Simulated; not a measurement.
# ScOF: a trial structure relaxed

Where does ScOF go from the start given, structure reported for this formula (P2_1/c, No. 14)?

Method: DFT PBE, scalar-relativistic, plane waves, PAW.

## Step 1: The starting structure

The structure is monoclinic, space group P2_1/c (No. 14). The conventional cell has a = 5.167 Å, b = 5.147 Å, c = 5.248 Å, α = 90.00°, β = 99.70°, γ = 90.00°. Sc (site symmetry 1) is surrounded by 4 F at 2.07 to 2.15 Å and 3 O at 2.13 to 2.28 Å. O (site symmetry 1) has 3 Sc at 2.13 to 2.28 Å as nearest neighbours. F (site symmetry 1) is surrounded by 4 Sc at 2.07 to 2.15 Å.

Structure file:

```xyz
12
Lattice="5.1670 0.0000 0.0000 0.0000 5.1470 0.0000 -0.8842 0.0000 5.1730" Properties=species:S:1:pos:R:3 pbc="T T T"
Sc    1.4027    0.1366    1.0995
Sc    3.3222    2.7101    1.4870
Sc    2.8801    5.0104    4.0735
Sc    0.9606    2.4369    3.6860
O    -0.0124    1.6701    1.7719
O     4.7373    4.2436    0.8146
O     4.2952    3.4769    3.4011
O    -0.4545    0.9034    4.3584
F     1.9246    3.8762    2.5237
F     2.8003    1.3027    0.0628
F     2.3582    1.2708    2.6493
F     1.4825    3.8443    5.1102
```

## Step 2: Probe: one point at the start

Contents of input.yaml:

```yaml
crystal:
  lattice:
    - [5.167, 0.0, 0.0]
    - [0.0, 5.147, 0.0]
    - [-0.88423, 0.0, 5.17297]
  atoms:
    - { symbol: Sc, position: [0.30785, 0.02654, 0.21255] }
    - { symbol: Sc, position: [0.69215, 0.52654, 0.28745] }
    - { symbol: Sc, position: [0.69215, 0.97346, 0.78745] }
    - { symbol: Sc, position: [0.30785, 0.47346, 0.71255] }
    - { symbol: O, position: [0.05622, 0.32448, 0.34253] }
    - { symbol: O, position: [0.94378, 0.82448, 0.15747] }
    - { symbol: O, position: [0.94378, 0.67552, 0.65747] }
    - { symbol: O, position: [0.05622, 0.17552, 0.84253] }
    - { symbol: F, position: [0.45597, 0.7531, 0.48786] }
    - { symbol: F, position: [0.54403, 0.2531, 0.01214] }
    - { symbol: F, position: [0.54403, 0.2469, 0.51214] }
    - { symbol: F, position: [0.45597, 0.7469, 0.98786] }
basis:
  ecutwfc: 420
kpoints:
  mp_grid: { grid: [4, 4, 4] }
hamiltonian:
  xc: pbe
scf:
  occupations: { method: gaussian, width: 0.1 }
  lower_state_search: "off"
output:
  forces: true
  stress: true
  eigenvalues: true
```

The run is started by

```bash
$ dft run input.yaml --threads 1 --pin off --max-ram 2560MiB --backend cpu --events-out ev --progress --plain --runs-dir out
```

What it wrote:

```text
Warning: RAYON_NUM_THREADS=1 ignored (pool sized by the plan → 1); use --threads N
Engine: dft, aarch64-unknown-linux-gnu
Pseudopotentials: kind: paw
Pseudopotential: Sc, paw, valence charge 11, recommended cutoff 420 eV (normal), Sc.paw
Pseudopotential: O, paw, valence charge 6, recommended cutoff 420 eV (normal), O.paw
Pseudopotential: F, paw, valence charge 7, recommended cutoff 420 eV (normal), F.paw
Functional definition: PBE
  parameter kappa = 0.804
  parameter beta = 0.06672455060314922
  exchange = pbe_x(kappa = kappa, mu = beta*pi^2/3)
  correlation = pbe_c(beta = beta)
Crystal: 12 atoms, lattice volume = 137.573 Å³
Basis set: ecut = 420 eV, 2697 PW (Γ), exchange–correlation on 72×72×72 points (8 copies of the dense FFT grid, shifted against one another)
Bands: 60, of which v1, the nominal top of the filled ones, is band 48 counted from 1 (47 counted from 0)
Symmetry: 4 space group operations
Space group: P21/c (ITA 14), of the structure as read, at distance tolerance 5.2e-5 Å
k-points: 30 of 64
Non-local potential: Sc, projectors of the file, l = 0: 3, l = 1: 2, l = 2: 3, l = 3: 1
Non-local potential: O, projectors of the file, l = 0: 2, l = 1: 2, l = 2: 1
Non-local potential: F, projectors of the file, l = 0: 2, l = 1: 2, l = 2: 1
PAW form: soft (Blöchl's): semilocal exchange-correlation on the pseudo side does not see the compensation charge
PAW one-centre angular grid: Sc, 590 points (default); XC on 64 Gauss nodes
PAW one-centre angular grid: O, 110 points (default); XC on 64 Gauss nodes
PAW one-centre angular grid: F, 110 points (default); XC on 64 Gauss nodes
Initial density: superposition of atomic densities (neutral atoms: chi_scale 0, normalization atom), corrected by the library's trained network
Initial wavefunctions: pseudopotential atomic-orbital guess
Functional: x = pbe(κ = 0.804, μ = 0.2195149727645171), c = pbe(β = 0.06672455060314922)
SCF iter   1: F=—  HF=-14061.543649 eV  |F-HF|=—  |Δ(HF+E_count)|=         —  Δρ=2.77e-3  dr2=2.78e-3  ethr=1.77e-3  ⟨swp⟩=4.3  Hψ=6788  notcnv=0
preconditioner: auto → Resta (q_TF=auto, 2.569 Å⁻¹)  ε∞=3.9  [insulator: Δε(μ)=1.089 eV  Ē_g=17.494 eV  σ=0.100 eV  W_gap=1.00  n_scr=36 (ndim 8)  ℏωp=29.7 eV  f_vac=0.041  D(μ)=0.00/eV (n_scr^D=0)  ε∞_Penn≈3.9]
SCF iter   2: F=—  HF=-14061.546095 eV  |F-HF|=—  |Δ(HF+E_count)|=   2.45e-3  Δρ=1.45e-3  dr2=9.44e-4  ethr=2.90e-6  ⟨swp⟩=2.0  Hψ=2430  notcnv=0
SCF iter   3: F=—  HF=-14061.547987 eV  |F-HF|=—  |Δ(HF+E_count)|=   1.89e-3  Δρ=1.12e-3  dr2=1.90e-3  ethr=9.84e-7  ⟨swp⟩=2.7  Hψ=3391  notcnv=0
automatic band count: iteration 3 solves 57 bands in place of 60: the levels show a gap, and the empty bands left out lie too high to hold charge; the band table lists the bands solved (type scf.n_extra_bands for more)
SCF iter   4: F=—  HF=-14061.547749 eV  |F-HF|=—  |Δ(HF+E_count)|=   2.38e-4  Δρ=1.46e-4  dr2=1.84e-5  ethr=9.84e-7  ⟨swp⟩=2.0  Hψ=2450  notcnv=0
SCF iter   5: F=—  HF=-14061.547747 eV  |F-HF|=—  |Δ(HF+E_count)|=   2.28e-6  Δρ=4.63e-5  dr2=3.31e-6  ethr=1.92e-8  ⟨swp⟩=2.3  Hψ=2846  notcnv=0
SCF iter   6: F=—  HF=-14061.547748 eV  |F-HF|=—  |Δ(HF+E_count)|=   1.25e-6  Δρ=2.34e-5  dr2=4.86e-7  ethr=3.45e-9  ⟨swp⟩=2.0  Hψ=2418  notcnv=0
SCF iter   7: F=-14061.547748 eV  HF=-14061.547748 eV  |F-HF|=2.25e-8  |Δ(HF+E_count)|=   7.28e-8  Δρ=8.23e-6  dr2=6.91e-8  ethr=1.04e-10  ⟨swp⟩=9.2  Hψ=6704  notcnv=0
SCF 1 converged in 7 iterations: F = -14061.547748 eV  dr2 = 6.91e-8
SCF converged after 7 iterations
Free energy (F): -14061.547748 eV
Harris-Foulkes:  -14061.547748 eV  (|F-HF|=2.25e-8)
Internal energy: -14061.547748 eV  (E = F + TS)
E sigma→0 (E₀):  -14061.547748 eV
Fermi energy:    10.677107 eV
--- Per-component energies (eV) ---
  E_band       = -749.126117
  E_kinetic    = 2582.709218
  E_local      = -6738.965364  (includes V_loc(G=0)·N_el)
  E_nonlocal   = 805.768156
  E_hartree    = 2389.518404
  E_xc         = -1039.206449
  E_vxc        = -1312.486001  (∫ρ·V_xc dr)
  E_paw        = -5252.728081  (= ΣΔE_a)
  E_vpaw       = -865.217002  (= ΣTr[D̂ρ^β])
  E_aug_tail   = 0.018066  (compensation charges beyond the density's cutoff)
  E_ewald      = -6808.661697
  E_smearing   = -0.000000  (= −TS)
  E_closure    = 0.000000  (closes the sum)
  Σ components = -14061.547748   (vs F -14061.547748, Δ=0.00e0)
--- Forces (eV/Å), atoms counted from 1 ---
  atom   1  Sc    -8.52531341     1.86592271    -1.82887155
  atom   2  Sc     8.52531341     1.86592271     1.82887155
  atom   3  Sc     8.52531341    -1.86592271     1.82887155
  atom   4  Sc    -8.52531341    -1.86592271    -1.82887155
  atom   5  O      1.46591763    -0.10788254     0.26851151
  atom   6  O     -1.46591763    -0.10788254    -0.26851151
  atom   7  O     -1.46591763     0.10788254    -0.26851151
  atom   8  O      1.46591763     0.10788254     0.26851151
  atom   9  F     -0.44266893     0.39525198    -0.06786991
  atom  10  F      0.44266893     0.39525198     0.06786991
  atom  11  F      0.44266893    -0.39525198     0.06786991
  atom  12  F     -0.44266893    -0.39525198    -0.06786991
  max |Σ_I F_I| component: 2.78e-16 eV/Å
--- Stress (GPa, compression-positive) ---
      -19.596095       0.000000      -8.294172
        0.000000      15.618855       0.000000
       -8.294171       0.000000      17.347833
  P = ⅓ Tr σ = 4.4569 GPa (44.569 kbar)
--- Band table (eV; the first three rows and the last of 30) ---
  k-point 0: bands = ["-40.1537", "-40.0956", "-40.0937", "-40.0772", "-20.1075", "-20.0919", "-19.6826", "-18.9013", "-18.8860", "-18.8029", "-18.7557", "-18.7217", "-18.7214", "-18.7110", "-18.6808", "-18.5770", "-17.2711", "-16.7756", "-16.0995", "-16.0990", "-6.7157", "-6.0469", "-5.9772", "-5.9413", "-0.2890", "-0.2397", "-0.0099", "0.0250", "0.5145", "1.0804", "1.5257", "1.5345", "1.5925", "1.6037", "1.7389", "1.7866", "6.3998", "6.8059", "6.8704", "7.2368", "7.4890", "7.5083", "7.6799", "7.7337", "8.0875", "9.4582", "9.8135", "10.1288", "11.5450", "11.8669", "12.2956", "12.3182", "12.5662", "12.6927", "12.7700", "12.9320", "12.9687"]
  k-point 1: bands = ["-40.1453", "-40.1048", "-40.0907", "-40.0795", "-20.0440", "-19.9711", "-19.7335", "-19.1670", "-18.8838", "-18.8364", "-18.7546", "-18.7448", "-18.7285", "-18.7069", "-18.6663", "-18.5872", "-17.0095", "-16.6502", "-16.2186", "-16.1769", "-6.6444", "-6.1818", "-6.0109", "-5.8783", "-0.2421", "-0.0433", "0.0202", "0.2284", "0.6694", "1.0591", "1.2638", "1.3310", "1.4008", "1.4564", "1.7935", "1.8203", "6.3859", "6.7284", "7.0947", "7.2710", "7.3802", "7.5028", "7.6921", "7.9969", "8.4163", "9.2256", "9.3827", "9.8542", "11.6001", "11.8376", "12.3795", "12.4042", "12.5418", "12.6742", "12.8143", "12.9712", "12.9755"]
  k-point 2: bands = ["-40.1251", "-40.1251", "-40.0851", "-40.0851", "-19.8919", "-19.8919", "-19.6180", "-19.6180", "-18.8694", "-18.8694", "-18.7632", "-18.7632", "-18.7313", "-18.7313", "-18.6154", "-18.6154", "-16.5624", "-16.5624", "-16.3850", "-16.3850", "-6.4464", "-6.4464", "-5.9283", "-5.9283", "-0.1340", "-0.1340", "0.6677", "0.6677", "0.7509", "0.7509", "1.0325", "1.0325", "1.1344", "1.1344", "1.8757", "1.8757", "6.4526", "6.4526", "7.3086", "7.3086", "7.5874", "7.5874", "8.0226", "8.0226", "8.6445", "8.6445", "9.3253", "9.3253", "11.7273", "11.7273", "12.4562", "12.4562", "12.5768", "12.5768", "12.9980", "12.9980", "13.0342"]
  k-point 29: bands = ["-40.1055", "-40.1055", "-40.1046", "-40.1046", "-19.8042", "-19.8042", "-19.7915", "-19.7915", "-18.7960", "-18.7960", "-18.7949", "-18.7949", "-18.6561", "-18.6561", "-18.6134", "-18.6134", "-16.5016", "-16.5016", "-16.4895", "-16.4895", "-6.3244", "-6.3244", "-6.0344", "-6.0344", "0.5364", "0.5364", "0.5857", "0.5857", "0.6547", "0.6547", "0.7456", "0.7456", "1.3568", "1.3568", "1.4200", "1.4200", "6.6535", "6.6535", "7.3387", "7.3387", "7.5995", "7.5995", "7.6094", "7.6094", "8.8073", "8.8073", "9.3024", "9.3024", "11.7960", "11.7960", "12.0886", "12.0886", "12.5032", "12.5032", "12.6017", "12.6017", "13.0350"]
```

Wall time 12 s (1 thread of Arm Neoverse V2, shared host); peak memory 0.48 GiB.

From the probe: pressure 4.5 GPa, largest force 8.92 eV/Å, gap on this mesh 1.09 eV. Stress or forces are large, so a loose relaxation on a coarse mesh comes first.

(Continued in part 2 of 3.)
